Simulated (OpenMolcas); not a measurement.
# Si2H2OF2 (SMILES F[Si]1(F)O[SiH2]1): a chain of runs, part 3 of 3

OpenMolcas 26.06. The steps go on from the part before.

## (6) An energy scan at MC-PDFT[tPBE](2,2)/ANO-RCC-VDZP (DKH2, RICD fitting) (run 5)

Input file step5.inp:

```
>>> COPY $CurrDir/step2.RasOrb $Project.RasOrb
>>> ForEach K in (1, 2, 3, 4, 5, 6, 7, 8, 9)

&gateway
  coord
  $CurrDir/point$K.xyz
  basis
  ANO-RCC-VDZP
  group
  NoSym
  ricd

&seward

&rasscf
  fileorb
  $Project.RasOrb
  spin
  1
  nactel
  2 0 0
  inactive
  27
  ras2
  2
  orblisting
  Nothing
  orbappear
  Compact

&mcpdft
  ksdft
  T:PBE
>>> EndDo
```

Launch:

```sh
export MOLCAS_MEM=1860
pymolcas step5.inp > step5.log
```

Log:

```text
--- Start Module: gateway ---

                                              &GATEWAY

                       available to each process: 1.9 GB of memory, 1 thread

++    Symmetry information:
      ---------------------

                    Character Table for C1

                             E
                    a        1  x, y, xy, Rz, z, xz, Ry, yz, Rx, I
--

++    Basis set information:
      ----------------------

      Basis set label: F.ANO-RCC...3S2P1D.

      Electronic valence basis set:
      ------------------
      Associated Effective Charge   9.000000 au
      Associated Actual Charge      9.000000 au
      Nuclear Model: Point charge

      Shell  nPrim  nBasis  Cartesian Spherical Contaminant
         s      14       3        X
         p       9       2        X
         d       4       1                 X

      Basis set label: SI.ANO-RCC...4S3P1D.

      Electronic valence basis set:
      ------------------
      Associated Effective Charge  14.000000 au
      Associated Actual Charge     14.000000 au
      Nuclear Model: Point charge

      Shell  nPrim  nBasis  Cartesian Spherical Contaminant
         s      17       4        X
         p      12       3        X
         d       5       1                 X

      Basis set label: F.ANO-RCC...3S2P1D.

      Electronic valence basis set:
      ------------------
      Associated Effective Charge   9.000000 au
      Associated Actual Charge      9.000000 au
      Nuclear Model: Point charge

      Shell  nPrim  nBasis  Cartesian Spherical Contaminant
         s      14       3        X
         p       9       2        X
         d       4       1                 X

      Basis set label: O.ANO-RCC...3S2P1D.

      Electronic valence basis set:
      ------------------
      Associated Effective Charge   8.000000 au
      Associated Actual Charge      8.000000 au
      Nuclear Model: Point charge

      Shell  nPrim  nBasis  Cartesian Spherical Contaminant
         s      14       3        X
         p       9       2        X
         d       4       1                 X

      Basis set label: SI.ANO-RCC...4S3P1D.

      Electronic valence basis set:
      ------------------
      Associated Effective Charge  14.000000 au
      Associated Actual Charge     14.000000 au
      Nuclear Model: Point charge

      Shell  nPrim  nBasis  Cartesian Spherical Contaminant
         s      17       4        X
         p      12       3        X
         d       5       1                 X

      Basis set label: H.ANO-RCC...2S1P.

      Electronic valence basis set:
      ------------------
      Associated Effective Charge   1.000000 au
      Associated Actual Charge      1.000000 au
      Nuclear Model: Point charge

      Shell  nPrim  nBasis  Cartesian Spherical Contaminant
         s       8       2        X
         p       4       1        X
--

++    Molecular structure info:
      -------------------------

                    ************************************************
                    **** Cartesian Coordinates / bohr, angstrom ****
                    ************************************************

     Center  Label                x              y              z                     x              y              z
        1      F1               0.820940      -2.833418       3.380393              0.434423      -1.499380       1.788827
        2      SI2              0.090939      -1.725849       0.708887              0.048123      -0.913280       0.375127
        3      F3              -0.347666      -4.110683      -1.028149             -0.183977      -2.175280      -0.544073
        4      O4               2.104631       0.360220      -0.429106              1.113723       0.190620      -0.227073
        5      SI5             -0.556670       2.213474      -0.260353             -0.294577       1.171320      -0.137773
        6      H6              -0.382292       4.136233       1.360603             -0.202300       2.188800       0.720000
        7      H7              -1.497753       3.109582      -2.740997             -0.792577       1.645520      -1.450473

                    ***************************************
                    *    InterNuclear Distances / bohr    *
                    ***************************************

               1 F1            2 SI2           3 F3            4 O4            5 SI5           6 H6
    1 F1       0.000000
    2 SI2      2.982709        0.000000
    3 F3       4.736274        2.982801        0.000000
    4 O4       5.134147        3.114750        5.134354        0.000000
    5 SI5      6.373693        4.108174        6.374022        3.247392        0.000000
    6 H6       7.355497        5.917151        8.585974        4.862727        2.520894        0.000000
    7 H7       8.841210        6.148743        7.509247        5.087338        2.800400        4.372801

               7 H7
    7 H7       0.000000

                    *******************************************
                    *    InterNuclear Distances / angstrom    *
                    *******************************************

[... 165 lines left out ...]
      Convergence after 11 iterations
[... 12 lines left out ...]
      conf/sym  11     Coeff  Weight
[... 14 lines left out ...]
      RASSCF energy for state  1                   -854.46946867
[... 42 lines left out ...]
      Dipole Moment (debye):
[... 119 lines left out ...]
      Wave function energy weight                0.00
[... 291 lines left out ...]
      Nuclear repulsion energy =  309.67547874
[... 89 lines left out ...]
      printout of CI-coefficients larger than  0.05 for root  1
[... 9 lines left out ...]
      *                                                    Final results                                                     *
[... 19 lines left out ...]
::    RASSCF root number  1 Total energy:   -854.48023606
[... 93 lines left out ...]
      Spin density orbitals for root   1 are written to the SPDORB.1 file
[... 117 lines left out ...]
      Total MCPDFT energy for state   1                                  -856.21608057
[... 307 lines left out ...]
      Convergence after  9 iterations
[... 12 lines left out ...]
      conf/sym  11     Coeff  Weight
[... 14 lines left out ...]
      RASSCF energy for state  1                   -854.47531041
[... 42 lines left out ...]
      Dipole Moment (debye):
[... 119 lines left out ...]
      Wave function energy weight                0.00
[... 290 lines left out ...]
      Nuclear repulsion energy =  308.15760844
[... 89 lines left out ...]
      printout of CI-coefficients larger than  0.05 for root  1
[... 9 lines left out ...]
      *                                                    Final results                                                     *
[... 19 lines left out ...]
::    RASSCF root number  1 Total energy:   -854.45465238
[... 93 lines left out ...]
      Spin density orbitals for root   1 are written to the SPDORB.1 file
[... 117 lines left out ...]
      Total MCPDFT energy for state   1                                  -856.19100235
[... 307 lines left out ...]
      Convergence after 10 iterations
[... 12 lines left out ...]
      conf/sym  11     Coeff  Weight
[... 14 lines left out ...]
      RASSCF energy for state  1                   -854.42112632
[... 42 lines left out ...]
      Dipole Moment (debye):
[... 119 lines left out ...]
      Wave function energy weight                0.00
[... 290 lines left out ...]
      Nuclear repulsion energy =  306.32535832
[... 89 lines left out ...]
      printout of CI-coefficients larger than  0.05 for root  1
[... 9 lines left out ...]
      *                                                    Final results                                                     *
[... 19 lines left out ...]
::    RASSCF root number  1 Total energy:   -854.38610667
[... 93 lines left out ...]
      Spin density orbitals for root   1 are written to the SPDORB.1 file
[... 117 lines left out ...]
      Total MCPDFT energy for state   1                                  -856.11940169
[... 307 lines left out ...]
      Convergence after 11 iterations
[... 12 lines left out ...]
      conf/sym  11     Coeff  Weight
[... 14 lines left out ...]
      RASSCF energy for state  1                   -854.36079673
[... 42 lines left out ...]
      Dipole Moment (debye):
[... 119 lines left out ...]
      Wave function energy weight                0.00
[... 290 lines left out ...]
      Nuclear repulsion energy =  304.57731927
[... 89 lines left out ...]
      printout of CI-coefficients larger than  0.05 for root  1
[... 9 lines left out ...]
      *                                                    Final results                                                     *
[... 19 lines left out ...]
::    RASSCF root number  1 Total energy:   -854.34812976
[... 93 lines left out ...]
      Spin density orbitals for root   1 are written to the SPDORB.1 file
[... 117 lines left out ...]
      Total MCPDFT energy for state   1                                  -856.07454183
[... 307 lines left out ...]
      Convergence after  8 iterations
[... 12 lines left out ...]
      conf/sym  11     Coeff  Weight
[... 14 lines left out ...]
      RASSCF energy for state  1                   -854.34467110
[... 42 lines left out ...]
      Dipole Moment (debye):
[... 36 lines left out ...]
        SI2          SI5            0.811
      -------------------------------------------------------------------------------------
      NBO located      1.622 electrons involved in    1 bonds.
      NBO located      1.000 non-bonded electrons on atom F1
      NBO located      1.019 non-bonded electrons on atom F1
      NBO located      1.005 non-bonded electrons on atom F1
      NBO located      0.973 non-bonded electrons on atom SI2
      NBO located      1.000 non-bonded electrons on atom SI2
      NBO located      0.996 non-bonded electrons on atom SI2
      NBO located      0.998 non-bonded electrons on atom SI2
      NBO located      0.997 non-bonded electrons on atom SI2
      NBO located      1.000 non-bonded electrons on atom F3
      NBO located      0.994 non-bonded electrons on atom F3
      NBO located      0.999 non-bonded electrons on atom O4
      NBO located      0.989 non-bonded electrons on atom O4
      NBO located      0.990 non-bonded electrons on atom SI5
      NBO located      1.000 non-bonded electrons on atom SI5
      NBO located      1.000 non-bonded electrons on atom SI5
      NBO located      0.998 non-bonded electrons on atom SI5
      NBO located      0.999 non-bonded electrons on atom SI5
      The remaining   10.972 electrons are to be considered as diffuse
--

--

      Average orbitals are written to the RASORB file
      Natural orbitals for root   1 are written to the RASORB.1 file
      Spin density orbitals for root   1 are written to the SPDORB.1 file

--- Stop Module: rasscf /rc=_RC_ALL_IS_WELL_ ---
--- Module rasscf spent 2 seconds ---

--- Start Module: mcpdft ---

                                              &MCPDFT

                       available to each process: 1.9 GB of memory, 1 thread

 ###############################################################################
 ###    WARNING: Deprecation warning: KSDF should be replaced                ###
 ###    with FUNC keyword                                                    ###
 ###############################################################################

++    Wave function specifications:
      -----------------------------

      Number of closed shell electrons          54
      Number of electrons in active shells       2
      Max number of holes in RAS1 space          0
      Max nr of electrons in RAS3 space          0
      Number of inactive orbitals               27
      Number of active orbitals                  2
      Number of secondary orbitals              59
      Spin quantum number                      0.0
      State symmetry                             1
      Number of CSFs                             3
      Number of RASSCF root(s) available         1
--

++    Orbital specifications:
      -----------------------

      Symmetry species                           1
                                                 a
      Frozen orbitals                            0
      Inactive orbitals                         27
      Active orbitals                            2
      RAS1 orbitals                              0
      RAS2 orbitals                              2
      RAS3 orbitals                              0
      Secondary orbitals                        59
      Deleted orbitals                           0
      Number of basis functions                 88
--

++    MCPDFT specifications:
      ----------------------

      Cholesky decomposition                     On
      Type of calculation                        MC-PDFT
      On-Top Functional                          T:PBE
      Exchange scaling factor                    1.00
      Correlation scaling factor                 1.00
      Wave function energy weight                0.00
--

      Numerical integration parameters
      --------------------------------
      Radial quadrature type:                         MHL
      Size of radial grid:                            75
      Lebedev angular grid:                           29
      Angular grid pruned with the crowding factor:  3.00E+00
                                 and fading factor:  6.00E+00
      Screening threshold for integral computation:   1.00E-11
      Radial quadrature accuracy:                     1.00E-25
      Maximum batch size:                             128
      AO values are stored on disk

++    DFT functional specifications:
      ------------------------------
      Using Libxc version: 6.2.2
      Please cite the following reference:
      S. Lehtola, C. Steigemann, M. J.T. Oliveira, and M. A.L. Marques.,  SoftwareX 7, 1–5 (2018) doi:10.1016/j.softx.2017.11.002

      * Perdew, Burke & Ernzerhof
        - J. P. Perdew, K. Burke, and M. Ernzerhof.,  Phys. Rev. Lett. 77, 3865 (1996) doi:10.1103/PhysRevLett.77.3865
        - J. P. Perdew, K. Burke, and M. Ernzerhof.,  Phys. Rev. Lett. 78, 1396 (1997) doi:10.1103/PhysRevLett.78.1396
      * Perdew, Burke & Ernzerhof
        - J. P. Perdew, K. Burke, and M. Ernzerhof.,  Phys. Rev. Lett. 77, 3865 (1996) doi:10.1103/PhysRevLett.77.3865
        - J. P. Perdew, K. Burke, and M. Ernzerhof.,  Phys. Rev. Lett. 78, 1396 (1997) doi:10.1103/PhysRevLett.78.1396
--
   File JOBOLD not found -- use JOBIPH.
      The MO-coefficients are taken from the file:
      JOBIPH
 Reference MC-SCF energies taken from JOBIPH

++    MC-PDFT RESULTS, STATE 0001
      ---------------------------

      MCSCF reference energy                                             -854.34467110

      Integrated total density:                                                 56.000
      Integrated alpha density before functional transformation:                28.000
      Integrated  beta density before functional transformation:                28.000
      Integrated alpha density  after functional transformation:                28.983
      Integrated  beta density  after functional transformation:                27.017
      Integrated alpha tau     before functional transformation:                 0.000
      Integrated  beta tau     before functional transformation:                 0.000
      Integrated alpha tau      after functional transformation:                 0.000
      Integrated  beta tau      after functional transformation:                 0.000
      NOTE:
      Densities after transformation are intermediate quantities
      and should not be interpreted as real spin densities

      Exchange energy scaling factor                                          1.000000
      Correlation energy scaling factor                                       1.000000

      Integrated alpha exchange energy                                      -35.315128
      Integrated beta  exchange energy                                      -34.636702
      Integrated  correlation   energy                                       -1.980992

      Nuclear Repulsion energy                                            303.60331293
      CASSCF contribution energy                                         -784.13831753
      On-top energy                                                       -71.93282254

      Total MCPDFT energy for state   1                                  -856.07114007
--

::    MCPDFT root number  1 Total energy:   -856.07114007

--- Stop Module: mcpdft /rc=_RC_ALL_IS_WELL_ ---
--- Module mcpdft spent 1 second ---

>>> END FOREACH

.##################.
.# Happy landing! #.
.##################.

    Timing: Wall=71.08 User=66.67 System=4.29
```

It took 72 s on 1 thread of Intel Xeon Platinum 8375C at 2.90GHz (Ice Lake), shared host; peak memory 0.086 GiB.

The scan, from its lowest point:

| H6–Si5 (Å) | energy (kJ/mol) |
| --- | --- |
| 1.334 | 28.3 |
| 1.482 | 0.0 |
| 1.630 | 12.3 |
| 1.852 | 65.8 |
| 2.149 | 155.3 |
| 2.519 | 253.8 |
| 2.964 | 331.2 |
| 3.556 | 371.6 |
| 4.445 | 380.5 |

## (7) What came out

This closing draws on all 3 parts.

```
                                                         quantity          value
                               run 1, HF/ANO-RCC-MB: total energy  -853.95498 Eh
                              run 1, HF/ANO-RCC-MB: dipole moment         3.27 D
                                run 1, HF/ANO-RCC-MB: HOMO energy      -11.17 eV
                                run 1, HF/ANO-RCC-MB: LUMO energy        1.14 eV
                              run 1, HF/ANO-RCC-MB: HOMO–LUMO gap       12.31 eV
                    run 2, CASSCF(2,2)/ANO-RCC-VDZP: total energy  -854.48023 Eh
  run 2, CASSCF(2,2)/ANO-RCC-VDZP: dipole moment (CASSCF density)         3.33 D
       run 3, CASPT2(2,2)/ANO-RCC-VDZP: lowest energy of the scan  -855.22944 Eh
    run 4, SC-NEVPT2(2,2)/ANO-RCC-VDZP: lowest energy of the scan  -855.22368 Eh
run 5, MC-PDFT[tPBE](2,2)/ANO-RCC-VDZP: lowest energy of the scan  -856.21608 Eh
```

Mulliken charges (run 2, CASSCF(2,2)/ANO-RCC-VDZP) run from -0.69 on O4 to +1.27 on Si2.
